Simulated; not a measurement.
# Cu3PbAu3: one candidate of a structure search, part 2 of 3

Where does this trial cell of Cu3PbAu3 go when cell and atoms are let free?

DFT PBE, scalar-relativistic, plane waves, PAW. Earlier steps stand in the parts before.

## 3. Coarse relaxation

The input, input.yaml:

```yaml
crystal:
  lattice:
    - [4.71801455, 0.0, 0.0]
    - [0.0, 4.71801455, 0.0]
    - [0.0, 0.0, 4.71801455]
  atoms:
    - { symbol: Cu, position: [0.5, 0.0, 0.5] }
    - { symbol: Cu, position: [0.5, 0.5, 0.0] }
    - { symbol: Cu, position: [0.0, 0.5, 0.5] }
    - { symbol: Pb, position: [0.5, 0.5, 0.5] }
    - { symbol: Au, position: [0.0, 0.5, 0.0] }
    - { symbol: Au, position: [0.0, 0.0, 0.5] }
    - { symbol: Au, position: [0.5, 0.0, 0.0] }
basis:
  ecutwfc: 420
kpoints:
  mp_grid: { grid: [4, 4, 4] }
hamiltonian:
  xc: pbe
scf:
  occupations: { method: gaussian, width: 0.1 }
  lower_state_search: "off"
output:
  forces: true
  stress: true
  eigenvalues: true
relax:
  adjacent_minimum: "off"
  f_tol: 0.04
  max_steps: 70
  cell: { stress_tol: 0.4 }
```

Started as:

```sh
$ dft run input.yaml --threads 1 --pin off --max-ram 2048MiB --backend cpu --events-out ev --progress --plain --runs-dir out
```

Standard output:

```text
Warning: RAYON_NUM_THREADS=1 ignored (pool sized by the plan → 1); use --threads N
Engine: dft, x86_64-unknown-linux-gnu
Pseudopotentials: kind: paw
Pseudopotential: Cu, paw, valence charge 19, recommended cutoff 420 eV (normal), Cu.paw
Pseudopotential: Pb, paw, valence charge 14, recommended cutoff 420 eV (normal), Pb.paw
Pseudopotential: Au, paw, valence charge 19, recommended cutoff 420 eV (normal), Au.paw
Functional definition: PBE
  parameter kappa = 0.804
  parameter beta = 0.06672455060314922
  exchange = pbe_x(kappa = kappa, mu = beta*pi^2/3)
  correlation = pbe_c(beta = beta)
Crystal: 7 atoms, lattice volume = 105.021 Å³
Basis set: ecut = 420 eV, 2103 PW (Γ), exchange–correlation on 64×64×64 points (8 copies of the dense FFT grid, shifted against one another)
Bands: 77, of which v1, the nominal top of the filled ones, is band 64 counted from 1 (63 counted from 0)
Symmetry: 48 space group operations
Space group: Pm-3m (ITA 221), of the structure as read, at distance tolerance 4.7e-5 Å
k-points: 10 of 64
Non-local potential: Cu, projectors of the file, l = 0: 3, l = 1: 2, l = 2: 3, l = 3: 1
Non-local potential: Pb, projectors of the file, l = 0: 2, l = 1: 2, l = 2: 2, l = 3: 2
Non-local potential: Au, projectors of the file, l = 0: 3, l = 1: 2, l = 2: 2, l = 3: 1
PAW form: soft (Blöchl's): semilocal exchange-correlation on the pseudo side does not see the compensation charge
PAW one-centre angular grid: Cu, 590 points (default); XC on 64 Gauss nodes
PAW one-centre angular grid: Pb, 590 points (default); XC on 64 Gauss nodes
PAW one-centre angular grid: Au, 590 points (default); XC on 64 Gauss nodes
Initial density: superposition of atomic densities (neutral atoms: chi_scale 0, normalization atom), corrected by the library's trained network
Initial wavefunctions: pseudopotential atomic-orbital guess
Functional: x = pbe(κ = 0.804, μ = 0.2195149727645171), c = pbe(β = 0.06672455060314922)
SCF iter   1: F=—  HF=-71223.289354 eV  |F-HF|=—  |Δ(HF+E_count)|=         —  Δρ=6.40e-3  dr2=3.56e-2  ethr=1.77e-3  ⟨swp⟩=6.1  Hψ=2911  notcnv=0  defer=12
preconditioner: auto → LDOS  [insulator: Δε(μ)=0.120 eV  Ē_g=12.339 eV  σ=0.100 eV  W_gap=0.55  n_scr=32 (ndim 8)  ℏωp=32.4 eV  f_vac=0.015  D(μ)=3.57/eV (n_scr^D=26)  ε∞_Penn≈7.9  β→1.0]
SCF iter   2: F=—  HF=-71223.283155 eV  |F-HF|=—  |Δ(HF+E_count)|=   6.20e-3  Δρ=4.31e-3  dr2=9.96e-3  ethr=2.78e-5  ⟨swp⟩=2.0  Hψ=1418  notcnv=0  defer=31
SCF iter   3: F=—  HF=-71223.283486 eV  |F-HF|=—  |Δ(HF+E_count)|=   3.31e-4  Δρ=4.23e-3  dr2=1.13e-2  ethr=7.78e-6  ⟨swp⟩=2.0  Hψ=1395  notcnv=0  defer=31
SCF iter   4: F=—  HF=-71223.281521 eV  |F-HF|=—  |Δ(HF+E_count)|=   1.97e-3  Δρ=1.87e-3  dr2=2.36e-3  ethr=7.78e-6  ⟨swp⟩=2.1  Hψ=881  notcnv=0  defer=31
SCF iter   5: F=—  HF=-71223.281039 eV  |F-HF|=—  |Δ(HF+E_count)|=   4.82e-4  Δρ=4.62e-4  dr2=1.54e-4  ethr=1.84e-6  ⟨swp⟩=2.0  Hψ=923  notcnv=0  defer=31
SCF iter   6: F=—  HF=-71223.280984 eV  |F-HF|=—  |Δ(HF+E_count)|=   5.43e-5  Δρ=4.69e-5  dr2=1.97e-6  ethr=1.20e-7  ⟨swp⟩=2.1  Hψ=1013  notcnv=0  defer=31
SCF iter   7: F=—  HF=-71223.280833 eV  |F-HF|=—  |Δ(HF+E_count)|=   1.52e-4  Δρ=1.95e-5  dr2=3.09e-7  ethr=1.54e-9  ⟨swp⟩=2.7  Hψ=1338  notcnv=0  defer=31
SCF iter   8: F=-71223.280833 eV  HF=-71223.280833 eV  |F-HF|=2.99e-8  |Δ(HF+E_count)|=   4.19e-8  Δρ=5.01e-6  dr2=4.18e-8  ethr=7.81e-11  ⟨swp⟩=11.3  Hψ=3786  notcnv=0
SCF 1 converged in 8 iterations: F = -71223.280833 eV  dr2 = 4.18e-8
relax step   1: F+E_penalty+E_count = -71223.28083269 eV  Δ(F+E_penalty+E_count) = +0.000e0 eV  max|allowed force component| = 4.128e-28 eV/Å  Δτ_max = 0.0000 Å  P = +47.966 GPa  Ω = 105.021 Å³  (8 SCF iters, dr2 threshold 1.00e-7 eV, accepted)
Crystal: 7 atoms, lattice volume = 121.142 Å³
Basis set: ecut = 420 eV, 2373 PW (Γ), exchange–correlation on 64×64×64 points (8 copies of the dense FFT grid, shifted against one another)
Initial density: handed on by an earlier stage of this run
Initial wavefunctions: those handed on with the density
iter 1 solved again at ethr=3.43e-4 eV; its pass at ethr=3.10e-3 eV (dr2=4.40e-1 eV) is discarded
SCF iter   1: F=—  HF=-71226.460809 eV  |F-HF|=—  |Δ(HF+E_count)|=         —  Δρ=1.62e-2  dr2=4.42e-1  ethr=3.43e-4  ⟨swp⟩=2.4  Hψ=4270  notcnv=0
preconditioner: auto → LDOS  [insulator: Δε(μ)=0.323 eV  Ē_g=11.314 eV  σ=0.100 eV  W_gap=0.80  n_scr=32 (ndim 8)  ℏωp=30.2 eV  f_vac=0.022  D(μ)=1.98/eV (n_scr^D=6)  ε∞_Penn≈8.1  β→1.0]
SCF iter   2: F=—  HF=-71226.463742 eV  |F-HF|=—  |Δ(HF+E_count)|=   2.93e-3  Δρ=2.47e-2  dr2=5.00e-1  ethr=3.43e-4  ⟨swp⟩=2.9  Hψ=1563  notcnv=0
SCF iter   3: F=—  HF=-71226.338600 eV  |F-HF|=—  |Δ(HF+E_count)|=   1.25e-1  Δρ=3.48e-3  dr2=8.85e-3  ethr=3.43e-4  ⟨swp⟩=2.0  Hψ=1275  notcnv=0  defer=63
SCF iter   4: F=—  HF=-71226.337593 eV  |F-HF|=—  |Δ(HF+E_count)|=   1.01e-3  Δρ=1.92e-3  dr2=3.41e-3  ethr=6.91e-6  ⟨swp⟩=2.0  Hψ=1311  notcnv=0  defer=63
SCF iter   5: F=—  HF=-71226.337175 eV  |F-HF|=—  |Δ(HF+E_count)|=   4.18e-4  Δρ=9.42e-4  dr2=7.54e-4  ethr=2.66e-6  ⟨swp⟩=1.8  Hψ=842  notcnv=0  defer=63
SCF iter   6: F=—  HF=-71226.337092 eV  |F-HF|=—  |Δ(HF+E_count)|=   8.24e-5  Δρ=2.18e-4  dr2=3.71e-5  ethr=5.89e-7  ⟨swp⟩=2.0  Hψ=888  notcnv=0  defer=63
SCF iter   7: F=—  HF=-71226.336956 eV  |F-HF|=—  |Δ(HF+E_count)|=   1.36e-4  Δρ=1.72e-5  dr2=2.21e-7  ethr=5.47e-10  ⟨swp⟩=10.0  Hψ=4775  notcnv=0
SCF iter   8: F=-71226.336956 eV  HF=-71226.336956 eV  |F-HF|=1.13e-8  |Δ(HF+E_count)|=   3.45e-8  Δρ=3.58e-6  dr2=1.73e-8  ethr=1.72e-10  ⟨swp⟩=2.5  Hψ=2523  notcnv=0
SCF 2 converged in 8 iterations: F = -71226.336956 eV  dr2 = 1.73e-8
relax step   2: F+E_penalty+E_count = -71226.33695643 eV  Δ(F+E_penalty+E_count) = -3.056e0 eV  max|allowed force component| = 2.075e-28 eV/Å  Δτ_max = 0.0000 Å  P = +16.740 GPa  Ω = 121.142 Å³  energy of the carried Pulay correction = -8.748e-3 eV  (8 SCF iters, dr2 threshold 7.00e-7 eV, accepted)
Crystal: 7 atoms, lattice volume = 131.974 Å³
Basis set: ecut = 420 eV, 2553 PW (Γ), exchange–correlation on 64×64×64 points (8 copies of the dense FFT grid, shifted against one another)
iter 1 solved again at ethr=1.37e-4 eV; its pass at ethr=3.10e-3 eV (dr2=1.75e-1 eV) is discarded
SCF iter   1: F=—  HF=-71227.090423 eV  |F-HF|=—  |Δ(HF+E_count)|=         —  Δρ=9.25e-3  dr2=1.78e-1  ethr=1.37e-4  ⟨swp⟩=2.2  Hψ=4039  notcnv=0
preconditioner: auto → LDOS  [insulator: Δε(μ)=0.231 eV  Ē_g=10.685 eV  σ=0.100 eV  W_gap=0.74  n_scr=32 (ndim 8)  ℏωp=28.9 eV  f_vac=0.026  D(μ)=1.71/eV (n_scr^D=6)  ε∞_Penn≈8.3  β→1.0]
SCF iter   2: F=—  HF=-71227.103711 eV  |F-HF|=—  |Δ(HF+E_count)|=   1.33e-2  Δρ=1.54e-2  dr2=2.52e-1  ethr=1.37e-4  ⟨swp⟩=2.7  Hψ=1455  notcnv=0
SCF iter   3: F=—  HF=-71227.042331 eV  |F-HF|=—  |Δ(HF+E_count)|=   6.14e-2  Δρ=2.43e-3  dr2=6.31e-3  ethr=1.37e-4  ⟨swp⟩=2.0  Hψ=1261  notcnv=0  defer=49
SCF iter   4: F=—  HF=-71227.041282 eV  |F-HF|=—  |Δ(HF+E_count)|=   1.05e-3  Δρ=1.24e-3  dr2=1.71e-3  ethr=4.93e-6  ⟨swp⟩=2.0  Hψ=1319  notcnv=0  defer=49
SCF iter   5: F=—  HF=-71227.041043 eV  |F-HF|=—  |Δ(HF+E_count)|=   2.39e-4  Δρ=5.82e-4  dr2=3.32e-4  ethr=1.33e-6  ⟨swp⟩=1.9  Hψ=848  notcnv=0  defer=49
SCF iter   6: F=—  HF=-71227.041295 eV  |F-HF|=—  |Δ(HF+E_count)|=   2.52e-4  Δρ=1.53e-4  dr2=2.07e-5  ethr=2.59e-7  ⟨swp⟩=2.0  Hψ=955  notcnv=0  defer=49
SCF iter   7: F=-71227.041291 eV  HF=-71227.041291 eV  |F-HF|=2.15e-7  |Δ(HF+E_count)|=   3.54e-6  Δρ=1.68e-5  dr2=1.86e-7  ethr=5.47e-10  ⟨swp⟩=9.3  Hψ=4567  notcnv=0
SCF 3 converged in 7 iterations: F = -71227.041291 eV  dr2 = 1.86e-7
relax step   3: F+E_penalty+E_count = -71227.04129127 eV  Δ(F+E_penalty+E_count) = -7.043e-1 eV  max|allowed force component| = 5.004e-29 eV/Å  Δτ_max = 0.0000 Å  P = +5.100 GPa  Ω = 131.974 Å³  energy of the carried Pulay correction = -1.396e-2 eV  (7 SCF iters, dr2 threshold 7.00e-7 eV, accepted)
[... 12 lines left out ...]
relax step   4: F+E_penalty+E_count = -71227.13447113 eV  Δ(F+E_penalty+E_count) = -9.318e-2 eV  max|allowed force component| = 3.944e-29 eV/Å  Δτ_max = 0.0000 Å  P = -1.010 GPa  Ω = 140.079 Å³  energy of the carried Pulay correction = -1.757e-2 eV  (7 SCF iters, dr2 threshold 7.00e-7 eV, accepted)
[... 10 lines left out ...]
relax step   5: F+E_penalty+E_count = -71227.13984325 eV  Δ(F+E_penalty+E_count) = -5.372e-3 eV  max|allowed force component| = 2.166e-29 eV/Å  Δτ_max = 0.0000 Å  P = +0.021 GPa  Ω = 138.562 Å³  energy of the carried Pulay correction = -1.691e-2 eV  (5 SCF iters, dr2 threshold 7.00e-7 eV, accepted)
[... 13 lines left out ...]
relax step   6: F+E_penalty+E_count = -71227.19419885 eV  Δ(F+E_penalty+E_count) = -5.436e-2 eV  max|allowed force component| = 4.382e-29 eV/Å  Δτ_max = 0.0000 Å  P = +0.939 GPa  Ω = 138.562 Å³  stress off target by 9.39e-1 GPa  SCF on the basis re-selected at this cell (its energy is not comparable with the rows above)  (8 SCF iters)
[... 12 lines left out ...]
relax step   7: F+E_penalty+E_count = -71227.19833280 eV  Δ(F+E_penalty+E_count) = -4.134e-3 eV  max|allowed force component| = 4.800e-29 eV/Å  Δτ_max = 0.0000 Å  P = +0.158 GPa  Ω = 139.934 Å³  energy of the carried Pulay correction = -5.329e-4 eV  (5 SCF iters, dr2 threshold 7.00e-7 eV, accepted)
iter 1 solved again at ethr=5.39e-8 eV; its pass at ethr=3.10e-3 eV (dr2=6.90e-5 eV) is discarded
SCF iter   1: F=—  HF=-71227.198406 eV  |F-HF|=—  |Δ(HF+E_count)|=         —  Δρ=1.49e-4  dr2=1.21e-6  ethr=5.39e-8  ⟨swp⟩=3.9  Hψ=5014  notcnv=0
preconditioner: auto → LDOS  [metal: Δε(μ)=0.044 eV  Ē_g=10.259 eV  σ=0.100 eV  W_gap=0.24  n_scr=32 (ndim 8)  ℏωp=28.1 eV  f_vac=0.034  D(μ)=2.52/eV (n_scr^D=18)  β→1.0]
SCF iter   2: F=—  HF=-71227.198684 eV  |F-HF|=—  |Δ(HF+E_count)|=   2.78e-4  Δρ=6.67e-5  dr2=3.62e-6  ethr=9.48e-10  ⟨swp⟩=2.0  Hψ=1413  notcnv=0
SCF iter   3: F=—  HF=-71227.198683 eV  |F-HF|=—  |Δ(HF+E_count)|=   4.10e-7  Δρ=4.67e-5  dr2=1.81e-6  ethr=9.48e-10  ⟨swp⟩=2.0  Hψ=1410  notcnv=0
SCF iter   4: F=—  HF=-71227.198683 eV  |F-HF|=—  |Δ(HF+E_count)|=   2.99e-7  Δρ=2.05e-5  dr2=3.49e-7  ethr=9.48e-10  ⟨swp⟩=2.0  Hψ=898  notcnv=0
SCF iter   5: F=—  HF=-71227.198683 eV  |F-HF|=—  |Δ(HF+E_count)|=   6.90e-8  Δρ=4.33e-6  dr2=1.56e-8  ethr=2.72e-10  ⟨swp⟩=2.0  Hψ=943  notcnv=0
SCF iter   6: F=-71227.198683 eV  HF=-71227.198683 eV  |F-HF|=9.60e-10  |Δ(HF+E_count)|=   3.54e-9  Δρ=4.70e-7  dr2=1.18e-10  ethr=3.50e-12  ⟨swp⟩=4.5  Hψ=3180  notcnv=0
SCF 8 converged in 6 iterations: F = -71227.198683 eV  dr2 = 1.18e-10
relax step   8: F+E_penalty+E_count = -71227.19868310 eV  Δ(F+E_penalty+E_count) = -3.503e-4 eV  max|allowed force component| = 5.515e-29 eV/Å  Δτ_max = 0.0000 Å  P = +0.153 GPa  Ω = 139.934 Å³  stress off target by 1.53e-1 GPa  SCF on the basis re-selected at this cell (its energy is not comparable with the rows above)  (6 SCF iters)
basis re-selected at this cell: Δ(F+E_penalty+E_count) = -3.503e-4 eV, ΔP = -0.005 GPa vs the last step (what re-selecting the basis moved, of the pressure what is left beyond the Pulay correction that the steps carried, after the strain that the cell walked since its last selection, with what the two solves' SCF thresholds leave and, on support functions, any second-order correction that the steps lacked; it is no measure of the basis error at this ecutwfc). This SCF's stress stands 1.53e-1 GPa from its target on what of the cell is left free (relax.cell.stress_tol is 4.00e-1 GPa) and its largest allowed force component is 5.51e-29 eV/Å (relax.f_tol is 4.00e-2 eV/Å): within both
SCF converged after 6 iterations
Free energy (F): -71227.198683 eV
Harris-Foulkes:  -71227.198683 eV  (|F-HF|=9.60e-10)
Internal energy: -71227.186084 eV  (E = F + TS)
E sigma→0 (E₀):  -71227.192383 eV
Entropy (-TS):   -0.012599 eV (-1.800 meV/atom)
Fermi energy:    12.873121 eV
--- Per-component energies (eV) ---
  E_band       = -2306.417268
  E_kinetic    = 3004.536242
  E_local      = -23050.574611  (includes V_loc(G=0)·N_el)
  E_nonlocal   = 1752.434530
  E_hartree    = 10043.055785
  E_xc         = -1168.183963
  E_vxc        = -1297.644958  (∫ρ·V_xc dr)
  E_paw        = -44528.145066  (= ΣΔE_a)
  E_vpaw       = -2801.286624  (= ΣTr[D̂ρ^β])
  E_aug_tail   = 0.004998  (compensation charges beyond the density's cutoff)
  E_ewald      = -17280.313998
  E_smearing   = -0.012599  (= −TS)
  E_closure    = -0.000000  (closes the sum)
  Σ components = -71227.198683   (vs F -71227.198683, Δ=0.00e0)
--- Forces (eV/Å), atoms counted from 1 ---
  atom   1  Cu     0.00000000    -0.00000000     0.00000000
  atom   2  Cu     0.00000000    -0.00000000     0.00000000
  atom   3  Cu    -0.00000000     0.00000000     0.00000000
  atom   4  Pb     0.00000000    -0.00000000    -0.00000000
  atom   5  Au     0.00000000     0.00000000     0.00000000
  atom   6  Au     0.00000000     0.00000000     0.00000000
  atom   7  Au     0.00000000    -0.00000000     0.00000000
  max |Σ_I F_I| component: 7.68e-29 eV/Å
--- Stress (GPa, compression-positive) ---
        0.153357      -0.000000       0.000000
        0.000000       0.153357       0.000000
        0.000000       0.000000       0.153357
  P = ⅓ Tr σ = 0.1534 GPa (1.534 kbar)
--- Band table (eV; the first three rows and the last of 10) ---
  k-point 0: bands = ["-99.5171", "-99.5171", "-99.5171", "-91.7280", "-91.7279", "-91.7279", "-57.0060", "-57.0060", "-57.0060", "-56.8496", "-56.8496", "-56.8496", "-56.8496", "-56.8496", "-56.8496", "-43.2656", "-43.2656", "-43.2656", "-43.2649", "-43.2649", "-43.2649", "-42.9835", "-42.9835", "-42.9835", "-4.0849", "-4.0849", "-3.9026", "-3.9026", "-3.9026", "2.7432", "7.6833", "7.6833", "7.7339", "8.5212", "8.5212", "8.5212", "8.5307", "8.6121", "8.6121", "9.0752", "9.0752", "9.0752", "9.2703", "10.4147", "10.4147", "10.4147", "10.6128", "10.6128", "10.6128", "10.6216", "10.6216", "10.9045", "10.9045", "10.9045", "11.0808", "11.0808", "11.0808", "11.1778", "11.1778", "11.1778", "11.1850", "11.1850", "12.1201", "12.4126", "13.8420", "13.8420", "16.4491", "16.4491", "16.4491", "16.5580", "16.5580", "16.5580", "19.4987", "19.4987", "21.2498", "22.6220", "22.6220"]
  k-point 1: bands = ["-99.5171", "-99.5171", "-99.5171", "-91.7280", "-91.7279", "-91.7279", "-57.0061", "-57.0060", "-57.0060", "-56.8496", "-56.8496", "-56.8496", "-56.8496", "-56.8495", "-56.8495", "-43.2659", "-43.2655", "-43.2655", "-43.2652", "-43.2650", "-43.2650", "-42.9835", "-42.9835", "-42.9835", "-4.0843", "-4.0664", "-3.9024", "-3.9007", "-3.9007", "2.9659", "7.1922", "7.9223", "7.9710", "8.5464", "8.5464", "8.5678", "8.5977", "8.6175", "8.7630", "8.9894", "9.1318", "9.1318", "9.4034", "9.6987", "10.0340", "10.0340", "10.4420", "10.4524", "10.4524", "10.5839", "10.5847", "10.7568", "10.9176", "10.9176", "11.0116", "11.0807", "11.0874", "11.0874", "11.1241", "11.1755", "11.6543", "11.8104", "11.8104", "12.5175", "13.8482", "15.0097", "15.3180", "15.7257", "15.7257", "16.6968", "17.0184", "17.0184", "19.7079", "21.7329", "21.7329", "21.9732", "22.0114"]
  k-point 2: bands = ["-99.5171", "-99.5171", "-99.5171", "-91.7280", "-91.7279", "-91.7279", "-57.0062", "-57.0060", "-57.0060", "-56.8496", "-56.8496", "-56.8496", "-56.8496", "-56.8495", "-56.8494", "-43.2662", "-43.2656", "-43.2652", "-43.2652", "-43.2652", "-43.2652", "-42.9835", "-42.9835", "-42.9835", "-4.0836", "-4.0479", "-3.9022", "-3.8989", "-3.8989", "3.2507", "6.5383", "8.1043", "8.2648", "8.5488", "8.5488", "8.5764", "8.6693", "8.7803", "8.7975", "9.2604", "9.2604", "9.3509", "9.6056", "9.8398", "9.8398", "9.8839", "9.9061", "10.2313", "10.2567", "10.2567", "10.4937", "10.5322", "10.7071", "10.8390", "10.8393", "10.8393", "11.0512", "11.0512", "11.0806", "11.1733", "11.3057", "12.2088", "12.5810", "12.5810", "13.8579", "14.7298", "14.8390", "14.8390", "15.8843", "17.6833", "17.6833", "18.9563", "19.4759", "20.1658", "20.7765", "20.7765", "22.0184"]
  k-point 9: bands = ["-99.5171", "-99.5171", "-99.5171", "-91.7279", "-91.7279", "-91.7279", "-57.0066", "-57.0059", "-57.0059", "-56.8496", "-56.8496", "-56.8496", "-56.8492", "-56.8492", "-56.8492", "-43.2684", "-43.2684", "-43.2684", "-43.2633", "-43.2633", "-43.2633", "-42.9883", "-42.9812", "-42.9812", "-4.0285", "-4.0285", "-3.8983", "-3.8983", "-3.8983", "3.9057", "8.3675", "8.3675", "8.3675", "8.6131", "8.6131", "8.6131", "8.9908", "8.9908", "8.9908", "9.7082", "9.7365", "9.7365", "9.7667", "9.7667", "9.7667", "9.9927", "9.9927", "9.9927", "10.0132", "10.0942", "10.0942", "10.0942", "10.2849", "10.2849", "10.2849", "10.4394", "10.4394", "10.4394", "10.4839", "10.4839", "10.8816", "10.8816", "10.8816", "11.7614", "11.7614", "11.7614", "14.3095", "20.0464", "20.0464", "20.0464", "21.3315", "21.3315", "22.7446", "22.7446", "22.7446", "22.9436", "23.1743"]
--- Relaxed structure (6 steps of the walk, 6 accepted, 2 SCFs on fresh bases) ---
  F+E_penalty+E_count = -71227.19868310 eV   max|allowed force component| = 5.515e-29 eV/Å   (the final SCF, on the basis selected at the relaxed cell)
  cell:  # Å, volume = 139.9341 Å³
    - [5.191679630560934, -1.42237951101099e-33, -2.2469182684517747e-33]
    - [-3.4767047850240405e-33, 5.191679630560934, 3.209883240645393e-35]
    - [-2.7604995869550378e-33, 3.209883240645393e-35, 5.191679630560934]
  atoms:
    - { symbol: Cu, position: [0.5, 7.658754294153911e-34, 0.5] }
    - { symbol: Cu, position: [0.5, 0.5, -1.5550770140424297e-35] }
    - { symbol: Cu, position: [-1.0224631367321705e-33, 0.5, 0.5] }
    - { symbol: Pb, position: [0.5, 0.5, 0.5] }
    - { symbol: Au, position: [-1.5162000886859467e-34, 0.5, -1.7883385661475089e-34] }
    - { symbol: Au, position: [1.205184685887399e-34, -5.05400029561569e-35, 0.5] }
    - { symbol: Au, position: [0.5, -5.054000295727686e-35, 9.330462084245057e-35] }
```

It took 77 s on 1 thread of Intel Xeon Platinum 8375C at 2.90GHz (Ice Lake), shared host; peak memory 0.51 GiB.

Step by step:

| step | E - E(step 1) (eV/cell) | largest force component (eV/Å) | pressure (GPa) | volume (Å³) |
| --- | --- | --- | --- | --- |
| 1 | 0.0000 | 0.0000 | 47.97 | 105.02 |
| 2 | -3.0561 | 0.0000 | 16.74 | 121.14 |
| 3 | -3.7605 | 0.0000 | 5.10 | 131.97 |
| 4 | -3.8536 | 0.0000 | -1.01 | 140.08 |
| 5 | -3.8590 | 0.0000 | 0.02 | 138.56 |
| 6 | -3.9134 | 0.0000 | 0.94 | 138.56 |
| 7 | -3.9175 | 0.0000 | 0.16 | 139.93 |
| 8 | -3.9178 | 0.0000 | 0.15 | 139.93 |

Step 1 is the start. Steps 6, 8 each repeat the geometry before them on a plane-wave basis chosen anew, so the energy can jump there without any move.

|  | before | after | change |
| --- | --- | --- | --- |
| a (Å) | 4.718 | 5.192 | +10.0 % |
| b (Å) | 4.718 | 5.192 | +10.0 % |
| c (Å) | 4.718 | 5.192 | +10.0 % |
| volume (Å³/atom) | 15.00 | 19.99 | +33.2 % |
| shortest distance (Å) | 2.359 | 2.596 | +10.0 % |
| space group (0.01 Å) | Pm-3m | Pm-3m | same |

Forces and stress were held to the start's 48 operations: a distortion of lower symmetry was not tested.

(Part 2 of 3 ends here.)
